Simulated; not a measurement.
# SiBr+ (triplet): PBE, r2SCAN, PBE0, B3LYP, r2SCANh, wB97M-V, B2PLYP, RPA-PBE over vertical gaps between states, cc-pVDZ

Aim: run SiBr+ (triplet) with these functionals over vertical gaps between states, and hold them against the top wave-function level at the same points.

The runs use an electronic-structure code, Gaussian basis; cc-pVDZ, all electrons in the functionals, frozen cores in the correlation of double hybrids and RPA.

Plan: PBE, r2SCAN, PBE0, B3LYP, r2SCANh, wB97M-V, B2PLYP, RPA-PBE, at charge 1, triplet; charge 1, singlet; charge 1, quintet.

11 further runs of the same task are left out: 2 for a known fault of the program, 3 that didn't finish, 6 set aside as unsound or not needed. Runs told in other sessions of the task aren't counted.

### 1 What is computed

The geometry is a PBE0/def2-TZVP stationary point (not a proven minimum). No spin-orbit coupling is included. The filled d shell of Br may be among the frozen orbitals whatever the setting's name suggests.

2 atoms, charge 1, spin multiplicity 3.

Atoms are counted from 1 here; the program's logs count them from 0.

Bond lengths: Si1–Br2 2.144 Å.

No dispersion term is added; wB97M-V holds VV10 nonlocal correlation. B3LYP takes the VWN-RPA correlation.

The geometry shown and the zero of energy belong to the point charge 1, triplet. The yardstick, UCCSDT(Q), and other wave-function levels (R restricted, U unrestricted, valence and pair active spaces) come from earlier runs.

### 2 PBE, charge 1, triplet

File in.yaml:

```yaml
crystal:
  periodic: [false, false, false]
  atoms:
    - {symbol: Si, position_ang: [0.000000, 0.000000, 0.000000]}
    - {symbol: Br, position_ang: [0.000000, 0.000000, 2.143900]}
basis:
  gaussian: {orbitals: cc-pVDZ}
total_charge: 1
magnetization: {spin_polarized: true, initial_magnetization: 2}
hamiltonian: {xc: {name: PBE}}
output: {orbitals: {seedname: orbitals}}
```

Launch:

```console
dft run in.yaml --threads 1 --pin off --events-out ev --progress --plain --max-ram 2393MiB
```

Log:

```text
Functional definition: PBE
  name "PBE"
  cite "Perdew, Burke & Ernzerhof, Phys. Rev. Lett. 77, 3865 (1996) doi:10.1103/PhysRevLett.77.3865"
  parent pbe
  parameter kappa = 0.804
  parameter beta = 0.06672455060314922
  exchange = pbe_x(kappa = kappa, mu = beta*pi^2/3)
  correlation = pbe_c(beta = beta)
500 factors; integrals over basis functions are off by at most 8.9e-4 eV
mean field evaluation 1: about -77893.7282 eV, gradient 2.1e1 eV
mean field evaluation 2: about -77857.1499 eV, gradient 6.5e1 eV
mean field evaluation 4: about -77896.6530 eV, gradient 7.2e0 eV
mean field evaluation 8: about -77897.0526 eV, gradient 3.9e-2 eV
mean field evaluation 16: about -77894.5494 eV, gradient 1.2e1 eV
mean field evaluation 32: about -77895.6291 eV, gradient 1.5e0 eV
mean field evaluation 64: about -77897.0245 eV, gradient 1.2e0 eV
mean field -77897.05259104 eV, -2862.6638822019 hartree, gradient 1.8e-5 eV, S^2 2.005200; 10 other end points of the search recorded, 0 dependent functions left out
reference -77897.05261794 eV, -2862.6638831907 hartree; 25, 23 occupied and 20, 22 virtual orbitals, 500 factors
Total energy: -77897.05261794 eV, -2862.6638831907 hartree
```

It took 5.5 s on 1 thread of Arm Neoverse V1, shared host.

From the report: ⟨S²⟩ of the determinant 2.005 (pure triplet: 2.00).

### 3 PBE, charge 1, singlet

Changes to in.yaml since step 2:

```diff
@@ -8,3 +8,2 @@
 total_charge: 1
-magnetization: {spin_polarized: true, initial_magnetization: 2}
 hamiltonian: {xc: {name: PBE}}
```

Launched as before.

Log:

```text
Functional definition: PBE
  name "PBE"
  cite "Perdew, Burke & Ernzerhof, Phys. Rev. Lett. 77, 3865 (1996) doi:10.1103/PhysRevLett.77.3865"
  parent pbe
  parameter kappa = 0.804
  parameter beta = 0.06672455060314922
  exchange = pbe_x(kappa = kappa, mu = beta*pi^2/3)
  correlation = pbe_c(beta = beta)
500 factors; integrals over basis functions are off by at most 8.9e-4 eV
mean field evaluation 1: about -77896.8305 eV, gradient 3.2e1 eV
mean field evaluation 2: about -77834.0068 eV, gradient 1.2e2 eV
mean field evaluation 4: about -77900.2458 eV, gradient 7.9e0 eV
mean field evaluation 8: about -77900.4788 eV, gradient 3.0e-2 eV
mean field -77900.47875837 eV, -2862.7897915291 hartree, gradient 4.8e-5 eV, S^2 0.000000; 0 other end points of the search recorded, 0 dependent functions left out
reference -77900.47878330 eV, -2862.7897924452 hartree; 24, 24 occupied and 21, 21 virtual orbitals, 500 factors
Total energy: -77900.47878330 eV, -2862.7897924452 hartree
```

It took 0.84 s on 1 thread of Arm Neoverse V1, shared host.

From charge 1, triplet: -330.6 kJ/mol.

### 4 PBE, charge 1, quintet

Changes to in.yaml since step 3:

```diff
@@ -8,2 +8,3 @@
 total_charge: 1
+magnetization: {spin_polarized: true, initial_magnetization: 4}
 hamiltonian: {xc: {name: PBE}}
```

Same command.

Log:

```text
Functional definition: PBE
  name "PBE"
  cite "Perdew, Burke & Ernzerhof, Phys. Rev. Lett. 77, 3865 (1996) doi:10.1103/PhysRevLett.77.3865"
  parent pbe
  parameter kappa = 0.804
  parameter beta = 0.06672455060314922
  exchange = pbe_x(kappa = kappa, mu = beta*pi^2/3)
  correlation = pbe_c(beta = beta)
500 factors; integrals over basis functions are off by at most 8.9e-4 eV
mean field evaluation 1: about -77892.0418 eV, gradient 1.0e1 eV
mean field evaluation 2: about -77892.3884 eV, gradient 9.0e0 eV
mean field evaluation 4: about -77892.9439 eV, gradient 1.4e-1 eV
mean field evaluation 8: about -77892.9417 eV, gradient 1.4e-3 eV
mean field evaluation 16: about -77892.9417 eV, gradient 6.8e-2 eV
mean field -77892.94171566 eV, -2862.5128103184 hartree, gradient 3.7e-5 eV, S^2 6.001762; 3 other end points of the search recorded, 0 dependent functions left out
reference -77892.94174360 eV, -2862.5128113452 hartree; 26, 22 occupied and 19, 23 virtual orbitals, 500 factors
Total energy: -77892.94174360 eV, -2862.5128113452 hartree
```

Wall time 1.8 s (1 thread of Arm Neoverse V1, shared host).

From the report: ⟨S²⟩ of the determinant 6.002 (pure quintet: 6.00).

From charge 1, triplet: +396.6 kJ/mol.

### 5 r2SCAN, charge 1, triplet

File in.yaml:

```yaml
crystal:
  periodic: [false, false, false]
  atoms:
    - {symbol: Si, position_ang: [0.000000, 0.000000, 0.000000]}
    - {symbol: Br, position_ang: [0.000000, 0.000000, 2.143900]}
basis:
  gaussian: {orbitals: cc-pVDZ}
total_charge: 1
magnetization: {spin_polarized: true, initial_magnetization: 2}
hamiltonian: {xc: {name: r2SCAN}}
output: {forces: true}
```

The command is unchanged.

Log (excerpt; [...] marks lines left out):

```text
Functional definition: r2SCAN
  name "r2SCAN"
  cite "Furness, Kaplan, Ning, Perdew & Sun, J. Phys. Chem. Lett. 11, 8208 (2020) doi:10.1021/acs.jpclett.0c02405"
  cite "Furness, Kaplan, Ning, Perdew & Sun, J. Phys. Chem. Lett. 11, 9248 (2020) doi:10.1021/acs.jpclett.0c03077"
  parent r2scan
[...]
500 factors; integrals over basis functions are off by at most 8.9e-4 eV
[...]
mean field -77910.35749819 eV, -2863.1528285213 hartree, gradient 8.6e-5 eV, S^2 2.006885; 8 other end points of the search recorded, 0 dependent functions left out
[...]
reference -77910.35750657 eV, -2863.1528288292 hartree; 25, 23 occupied and 20, 22 virtual orbitals, 500 factors
Total energy: -77910.35750657 eV, -2863.1528288292 hartree
Atom 0 at     0.000000     0.000000     0.000000 Å, force     0.000000     0.000000    -0.277198 eV/Å
Atom 1 at     0.000000     0.000000     2.143900 Å, force     0.000000     0.000000     0.277198 eV/Å
Dipole moment:    -0.000000    -0.000000    -1.004070 e Å
```

Run time: 15 s. Hardware: 1 thread of Arm Neoverse V1, shared host.

From the report: ⟨S²⟩ of the determinant 2.007 (pure triplet: 2.00).

### 6 r2SCAN, charge 1, singlet

Changes to in.yaml since step 5:

```diff
@@ -8,3 +8,2 @@
 total_charge: 1
-magnetization: {spin_polarized: true, initial_magnetization: 2}
 hamiltonian: {xc: {name: r2SCAN}}
```

Launched as before.

Log (excerpt; [...] marks lines left out):

```text
Functional definition: r2SCAN
  name "r2SCAN"
  cite "Furness, Kaplan, Ning, Perdew & Sun, J. Phys. Chem. Lett. 11, 8208 (2020) doi:10.1021/acs.jpclett.0c02405"
  cite "Furness, Kaplan, Ning, Perdew & Sun, J. Phys. Chem. Lett. 11, 9248 (2020) doi:10.1021/acs.jpclett.0c03077"
  parent r2scan
[...]
500 factors; integrals over basis functions are off by at most 8.9e-4 eV
[...]
mean field -77913.58406393 eV, -2863.2714026254 hartree, gradient 3.7e-5 eV, S^2 0.000000; 0 other end points of the search recorded, 0 dependent functions left out
[...]
reference -77913.58407048 eV, -2863.2714028661 hartree; 24, 24 occupied and 21, 21 virtual orbitals, 500 factors
Total energy: -77913.58407048 eV, -2863.2714028661 hartree
Atom 0 at     0.000000     0.000000     0.000000 Å, force     0.000000     0.000000     0.130460 eV/Å
Atom 1 at     0.000000     0.000000     2.143900 Å, force    -0.000000     0.000000    -0.130460 eV/Å
Dipole moment:    -0.000000    -0.000000    -0.961197 e Å
```

Run time: 2.4 s. Hardware: 1 thread of Arm Neoverse V1, shared host.

From charge 1, triplet: -311.3 kJ/mol.

### 7 r2SCAN, charge 1, quintet

Changes to in.yaml since step 6:

```diff
@@ -8,3 +8,3 @@
 total_charge: 1
+magnetization: {spin_polarized: true, initial_magnetization: 4}
 hamiltonian: {xc: {name: r2SCAN}}
-output: {forces: true}
```

Launched as before.

Log:

```text
Functional definition: r2SCAN
  name "r2SCAN"
  cite "Furness, Kaplan, Ning, Perdew & Sun, J. Phys. Chem. Lett. 11, 8208 (2020) doi:10.1021/acs.jpclett.0c02405"
  cite "Furness, Kaplan, Ning, Perdew & Sun, J. Phys. Chem. Lett. 11, 9248 (2020) doi:10.1021/acs.jpclett.0c03077"
  parent r2scan
  parameter k0 = 0.174
  parameter k1 = 0.065
  parameter a1 = 4.9479
  exchange = r2scan_x(k0 = k0, k1 = k1, a1 = a1)
  correlation = r2scan_c
500 factors; integrals over basis functions are off by at most 8.9e-4 eV
mean field evaluation 1: about -77905.6994 eV, gradient 9.3e0 eV
mean field evaluation 2: about -77906.2030 eV, gradient 6.8e0 eV
mean field evaluation 4: about -77906.5085 eV, gradient 2.9e-1 eV
mean field evaluation 8: about -77906.5066 eV, gradient 2.3e-3 eV
mean field evaluation 16: about -77906.5066 eV, gradient 1.3e-5 eV
mean field -77906.50655285 eV, -2863.0113088903 hartree, gradient 1.3e-5 eV, S^2 6.003955; 3 other end points of the search recorded, 0 dependent functions left out
reference -77906.50656128 eV, -2863.0113092003 hartree; 26, 22 occupied and 19, 23 virtual orbitals, 500 factors
Total energy: -77906.50656128 eV, -2863.0113092003 hartree
```

Wall time 4.7 s (1 thread of Arm Neoverse V1, shared host).

From the report: ⟨S²⟩ of the determinant 6.004 (pure quintet: 6.00).

From charge 1, triplet: +371.6 kJ/mol.

### 8 PBE0, charge 1, triplet

Changes to in.yaml since step 7:

```diff
@@ -8,3 +8,4 @@
 total_charge: 1
-magnetization: {spin_polarized: true, initial_magnetization: 4}
-hamiltonian: {xc: {name: r2SCAN}}
+magnetization: {spin_polarized: true, initial_magnetization: 2}
+hamiltonian: {xc: {name: PBE0}}
+output: {forces: true, orbitals: {seedname: orbitals}}
```

The command is unchanged.

Log (excerpt; [...] marks lines left out):

```text
Functional definition: PBE0
  name "PBE0"
  cite "Adamo & Barone, J. Chem. Phys. 110, 6158 (1999) doi:10.1063/1.478522"
  cite "Perdew, Burke & Ernzerhof, Phys. Rev. Lett. 77, 3865 (1996) doi:10.1103/PhysRevLett.77.3865"
  parent pbe
[...]
500 factors; integrals over basis functions are off by at most 8.9e-4 eV
[...]
mean field -77900.08814940 eV, -2862.7754369141 hartree, gradient 6.3e-6 eV, S^2 2.006332; 2 other end points of the search recorded, 0 dependent functions left out
[...]
reference -77900.08816960 eV, -2862.7754376564 hartree; 25, 23 occupied and 20, 22 virtual orbitals, 500 factors
Total energy: -77900.08816960 eV, -2862.7754376564 hartree
Atom 0 at     0.000000     0.000000     0.000000 Å, force    -0.000000     0.000000    -0.391792 eV/Å
Atom 1 at     0.000000     0.000000     2.143900 Å, force     0.000000     0.000000     0.391792 eV/Å
Dipole moment:    -0.000000    -0.000000    -0.989449 e Å
```

It took 2.6 s on 1 thread of Arm Neoverse V1, shared host.

From the report: ⟨S²⟩ of the determinant 2.006 (pure triplet: 2.00).

### 9 PBE0, charge 1, singlet

Changes to in.yaml since step 8:

```diff
@@ -8,3 +8,2 @@
 total_charge: 1
-magnetization: {spin_polarized: true, initial_magnetization: 2}
 hamiltonian: {xc: {name: PBE0}}
```

The command is unchanged.

Log (excerpt; [...] marks lines left out):

```text
Functional definition: PBE0
  name "PBE0"
  cite "Adamo & Barone, J. Chem. Phys. 110, 6158 (1999) doi:10.1063/1.478522"
  cite "Perdew, Burke & Ernzerhof, Phys. Rev. Lett. 77, 3865 (1996) doi:10.1103/PhysRevLett.77.3865"
  parent pbe
[...]
500 factors; integrals over basis functions are off by at most 8.9e-4 eV
[...]
mean field -77903.43573844 eV, -2862.8984585425 hartree, gradient 1.5e-5 eV, S^2 0.000000; 0 other end points of the search recorded, 0 dependent functions left out
[...]
reference -77903.43575707 eV, -2862.8984592269 hartree; 24, 24 occupied and 21, 21 virtual orbitals, 500 factors
Total energy: -77903.43575707 eV, -2862.8984592269 hartree
Atom 0 at     0.000000     0.000000     0.000000 Å, force    -0.000000     0.000000     0.280137 eV/Å
Atom 1 at     0.000000     0.000000     2.143900 Å, force     0.000000    -0.000000    -0.280137 eV/Å
Dipole moment:    -0.000000    -0.000000    -0.992192 e Å
```

It took 1.4 s on 1 thread of Arm Neoverse V1, shared host.

From charge 1, triplet: -323.0 kJ/mol.

### 10 PBE0, charge 1, quintet

Changes to in.yaml since step 9:

```diff
@@ -8,3 +8,4 @@
 total_charge: 1
+magnetization: {spin_polarized: true, initial_magnetization: 4}
 hamiltonian: {xc: {name: PBE0}}
-output: {forces: true, orbitals: {seedname: orbitals}}
+output: {orbitals: {seedname: orbitals}}
```

Same command.

Log:

```text
Functional definition: PBE0
  name "PBE0"
  cite "Adamo & Barone, J. Chem. Phys. 110, 6158 (1999) doi:10.1063/1.478522"
  cite "Perdew, Burke & Ernzerhof, Phys. Rev. Lett. 77, 3865 (1996) doi:10.1103/PhysRevLett.77.3865"
  parent pbe
  parameter a = 0.25
  parameter kappa = 0.804
  parameter beta = 0.06672455060314922
  exchange = (1 - a)*pbe_x(kappa = kappa, mu = beta*pi^2/3) + a*exact_x
  correlation = pbe_c(beta = beta)
500 factors; integrals over basis functions are off by at most 8.9e-4 eV
mean field evaluation 1: about -77895.5170 eV, gradient 7.9e0 eV
mean field evaluation 2: about -77896.0136 eV, gradient 4.6e0 eV
mean field evaluation 4: about -77896.1683 eV, gradient 2.8e-1 eV
mean field evaluation 8: about -77896.1694 eV, gradient 2.5e-3 eV
mean field -77896.16939984 eV, -2862.6314255241 hartree, gradient 3.1e-5 eV, S^2 6.002685; 0 other end points of the search recorded, 0 dependent functions left out
reference -77896.16942085 eV, -2862.6314262962 hartree; 26, 22 occupied and 19, 23 virtual orbitals, 500 factors
Total energy: -77896.16942085 eV, -2862.6314262962 hartree
```

It took 1.5 s on 1 thread of Arm Neoverse V1, shared host.

From the report: ⟨S²⟩ of the determinant 6.003 (pure quintet: 6.00).

From charge 1, triplet: +378.1 kJ/mol.

### 11 B3LYP, charge 1, triplet

File in.yaml:

```yaml
crystal:
  periodic: [false, false, false]
  atoms:
    - {symbol: Si, position_ang: [0.000000, 0.000000, 0.000000]}
    - {symbol: Br, position_ang: [0.000000, 0.000000, 2.143900]}
basis:
  gaussian: {orbitals: cc-pVDZ}
total_charge: 1
magnetization: {spin_polarized: true, initial_magnetization: 2}
hamiltonian: {xc: {name: B3LYP}}
```

The command is unchanged.

Log (excerpt; [...] marks lines left out):

```text
Functional definition: B3LYP
  name "B3LYP"
  cite "Stephens, Devlin, Chabalowski & Frisch, J. Phys. Chem. 98, 11623 (1994) doi:10.1021/j100096a001"
  cite "Becke, Phys. Rev. A 38, 3098 (1988) doi:10.1103/PhysRevA.38.3098"
  cite "Lee, Yang & Parr, Phys. Rev. B 37, 785 (1988) doi:10.1103/PhysRevB.37.785"
  cite "Vosko, Wilk & Nusair, Can. J. Phys. 58, 1200 (1980) doi:10.1139/p80-159"
[...]
500 factors; integrals over basis functions are off by at most 8.9e-4 eV
[...]
mean field -77912.66363605 eV, -2863.2375775246 hartree, gradient 6.0e-6 eV, S^2 2.004428; 3 other end points of the search recorded, 0 dependent functions left out
reference -77912.66381601 eV, -2863.2375841381 hartree; 25, 23 occupied and 20, 22 virtual orbitals, 500 factors
Total energy: -77912.66381601 eV, -2863.2375841381 hartree
```

Run time: 2.8 s. Hardware: 1 thread of Arm Neoverse V1, shared host.

From the report: ⟨S²⟩ of the determinant 2.004 (pure triplet: 2.00).

### 12 B3LYP, charge 1, singlet

Changes to in.yaml since step 11:

```diff
@@ -8,3 +8,2 @@
 total_charge: 1
-magnetization: {spin_polarized: true, initial_magnetization: 2}
 hamiltonian: {xc: {name: B3LYP}}
```

The command is unchanged.

Log (excerpt; [...] marks lines left out):

```text
Functional definition: B3LYP
  name "B3LYP"
  cite "Stephens, Devlin, Chabalowski & Frisch, J. Phys. Chem. 98, 11623 (1994) doi:10.1021/j100096a001"
  cite "Becke, Phys. Rev. A 38, 3098 (1988) doi:10.1103/PhysRevA.38.3098"
  cite "Lee, Yang & Parr, Phys. Rev. B 37, 785 (1988) doi:10.1103/PhysRevB.37.785"
  cite "Vosko, Wilk & Nusair, Can. J. Phys. 58, 1200 (1980) doi:10.1139/p80-159"
[...]
500 factors; integrals over basis functions are off by at most 8.9e-4 eV
[...]
mean field -77916.19775670 eV, -2863.3674540629 hartree, gradient 1.9e-5 eV, S^2 0.000000; 0 other end points of the search recorded, 0 dependent functions left out
reference -77916.19793542 eV, -2863.3674606310 hartree; 24, 24 occupied and 21, 21 virtual orbitals, 500 factors
Total energy: -77916.19793542 eV, -2863.3674606310 hartree
```

It took 1.2 s on 1 thread of Arm Neoverse V1, shared host.

From charge 1, triplet: -341.0 kJ/mol.

### 13 B3LYP, charge 1, quintet

Changes to in.yaml since step 12:

```diff
@@ -8,2 +8,3 @@
 total_charge: 1
+magnetization: {spin_polarized: true, initial_magnetization: 4}
 hamiltonian: {xc: {name: B3LYP}}
```

Launched as before.

Log (excerpt; [...] marks lines left out):

```text
Functional definition: B3LYP
  name "B3LYP"
  cite "Stephens, Devlin, Chabalowski & Frisch, J. Phys. Chem. 98, 11623 (1994) doi:10.1021/j100096a001"
  cite "Becke, Phys. Rev. A 38, 3098 (1988) doi:10.1103/PhysRevA.38.3098"
  cite "Lee, Yang & Parr, Phys. Rev. B 37, 785 (1988) doi:10.1103/PhysRevB.37.785"
  cite "Vosko, Wilk & Nusair, Can. J. Phys. 58, 1200 (1980) doi:10.1139/p80-159"
[...]
500 factors; integrals over basis functions are off by at most 8.9e-4 eV
[...]
mean field -77908.47688279 eV, -2863.0837171802 hartree, gradient 8.0e-5 eV, S^2 6.002156; 0 other end points of the search recorded, 0 dependent functions left out
reference -77908.47706344 eV, -2863.0837238191 hartree; 26, 22 occupied and 19, 23 virtual orbitals, 500 factors
Total energy: -77908.47706344 eV, -2863.0837238191 hartree
```

Wall time 1.5 s (1 thread of Arm Neoverse V1, shared host).

From the report: ⟨S²⟩ of the determinant 6.002 (pure quintet: 6.00).

From charge 1, triplet: +404.0 kJ/mol.

### 14 r2SCANh, charge 1, triplet

Changes to in.yaml since step 13:

```diff
@@ -8,3 +8,3 @@
 total_charge: 1
-magnetization: {spin_polarized: true, initial_magnetization: 4}
-hamiltonian: {xc: {name: B3LYP}}
+magnetization: {spin_polarized: true, initial_magnetization: 2}
+hamiltonian: {xc: {name: r2SCANh}}
```

Launched as before.

Log (excerpt; [...] marks lines left out):

```text
Functional definition: r2SCANh
  name "r2SCANh"
  cite "Bursch, Neugebauer, Ehlert & Grimme, J. Chem. Phys. 156, 134105 (2022) doi:10.1063/5.0086040"
  cite "Furness, Kaplan, Ning, Perdew & Sun, J. Phys. Chem. Lett. 11, 8208 (2020) doi:10.1021/acs.jpclett.0c02405"
  cite "Furness, Kaplan, Ning, Perdew & Sun, J. Phys. Chem. Lett. 11, 9248 (2020) doi:10.1021/acs.jpclett.0c03077"
  parent r2scan
[...]
500 factors; integrals over basis functions are off by at most 8.9e-4 eV
[...]
mean field -77910.29010704 eV, -2863.1503519425 hartree, gradient 8.6e-6 eV, S^2 2.007071; 3 other end points of the search recorded, 0 dependent functions left out
reference -77910.29011470 eV, -2863.1503522240 hartree; 25, 23 occupied and 20, 22 virtual orbitals, 500 factors
Total energy: -77910.29011470 eV, -2863.1503522240 hartree
```

Wall time 6 s (1 thread of Arm Neoverse V1, shared host).

From the report: ⟨S²⟩ of the determinant 2.007 (pure triplet: 2.00).

### 15 r2SCANh, charge 1, singlet

Changes to in.yaml since step 14:

```diff
@@ -8,3 +8,2 @@
 total_charge: 1
-magnetization: {spin_polarized: true, initial_magnetization: 2}
 hamiltonian: {xc: {name: r2SCANh}}
```

Launched as before.

Log (excerpt; [...] marks lines left out):

```text
Functional definition: r2SCANh
  name "r2SCANh"
  cite "Bursch, Neugebauer, Ehlert & Grimme, J. Chem. Phys. 156, 134105 (2022) doi:10.1063/5.0086040"
  cite "Furness, Kaplan, Ning, Perdew & Sun, J. Phys. Chem. Lett. 11, 8208 (2020) doi:10.1021/acs.jpclett.0c02405"
  cite "Furness, Kaplan, Ning, Perdew & Sun, J. Phys. Chem. Lett. 11, 9248 (2020) doi:10.1021/acs.jpclett.0c03077"
  parent r2scan
[...]
500 factors; integrals over basis functions are off by at most 8.9e-4 eV
[...]
mean field -77913.50337536 eV, -2863.2684373751 hartree, gradient 1.2e-5 eV, S^2 0.000000; 0 other end points of the search recorded, 0 dependent functions left out
reference -77913.50338139 eV, -2863.2684375966 hartree; 24, 24 occupied and 21, 21 virtual orbitals, 500 factors
Total energy: -77913.50338139 eV, -2863.2684375966 hartree
```

Run time: 1.9 s. Hardware: 1 thread of Arm Neoverse V1, shared host.

From charge 1, triplet: -310.0 kJ/mol.

### 16 r2SCANh, charge 1, quintet

Changes to in.yaml since step 15:

```diff
@@ -8,2 +8,3 @@
 total_charge: 1
+magnetization: {spin_polarized: true, initial_magnetization: 4}
 hamiltonian: {xc: {name: r2SCANh}}
```

Same command.

Log (excerpt; [...] marks lines left out):

```text
Functional definition: r2SCANh
  name "r2SCANh"
  cite "Bursch, Neugebauer, Ehlert & Grimme, J. Chem. Phys. 156, 134105 (2022) doi:10.1063/5.0086040"
  cite "Furness, Kaplan, Ning, Perdew & Sun, J. Phys. Chem. Lett. 11, 8208 (2020) doi:10.1021/acs.jpclett.0c02405"
  cite "Furness, Kaplan, Ning, Perdew & Sun, J. Phys. Chem. Lett. 11, 9248 (2020) doi:10.1021/acs.jpclett.0c03077"
  parent r2scan
[...]
500 factors; integrals over basis functions are off by at most 8.9e-4 eV
[...]
mean field -77906.48498388 eV, -2863.0105162453 hartree, gradient 7.6e-5 eV, S^2 6.004138; 1 other end points of the search recorded, 0 dependent functions left out
reference -77906.48499157 eV, -2863.0105165281 hartree; 26, 22 occupied and 19, 23 virtual orbitals, 500 factors
Total energy: -77906.48499157 eV, -2863.0105165281 hartree
```

It took 4.8 s on 1 thread of Arm Neoverse V1, shared host.

From the report: ⟨S²⟩ of the determinant 6.004 (pure quintet: 6.00).

From charge 1, triplet: +367.1 kJ/mol.

(Part 1 of 2 ends here.)
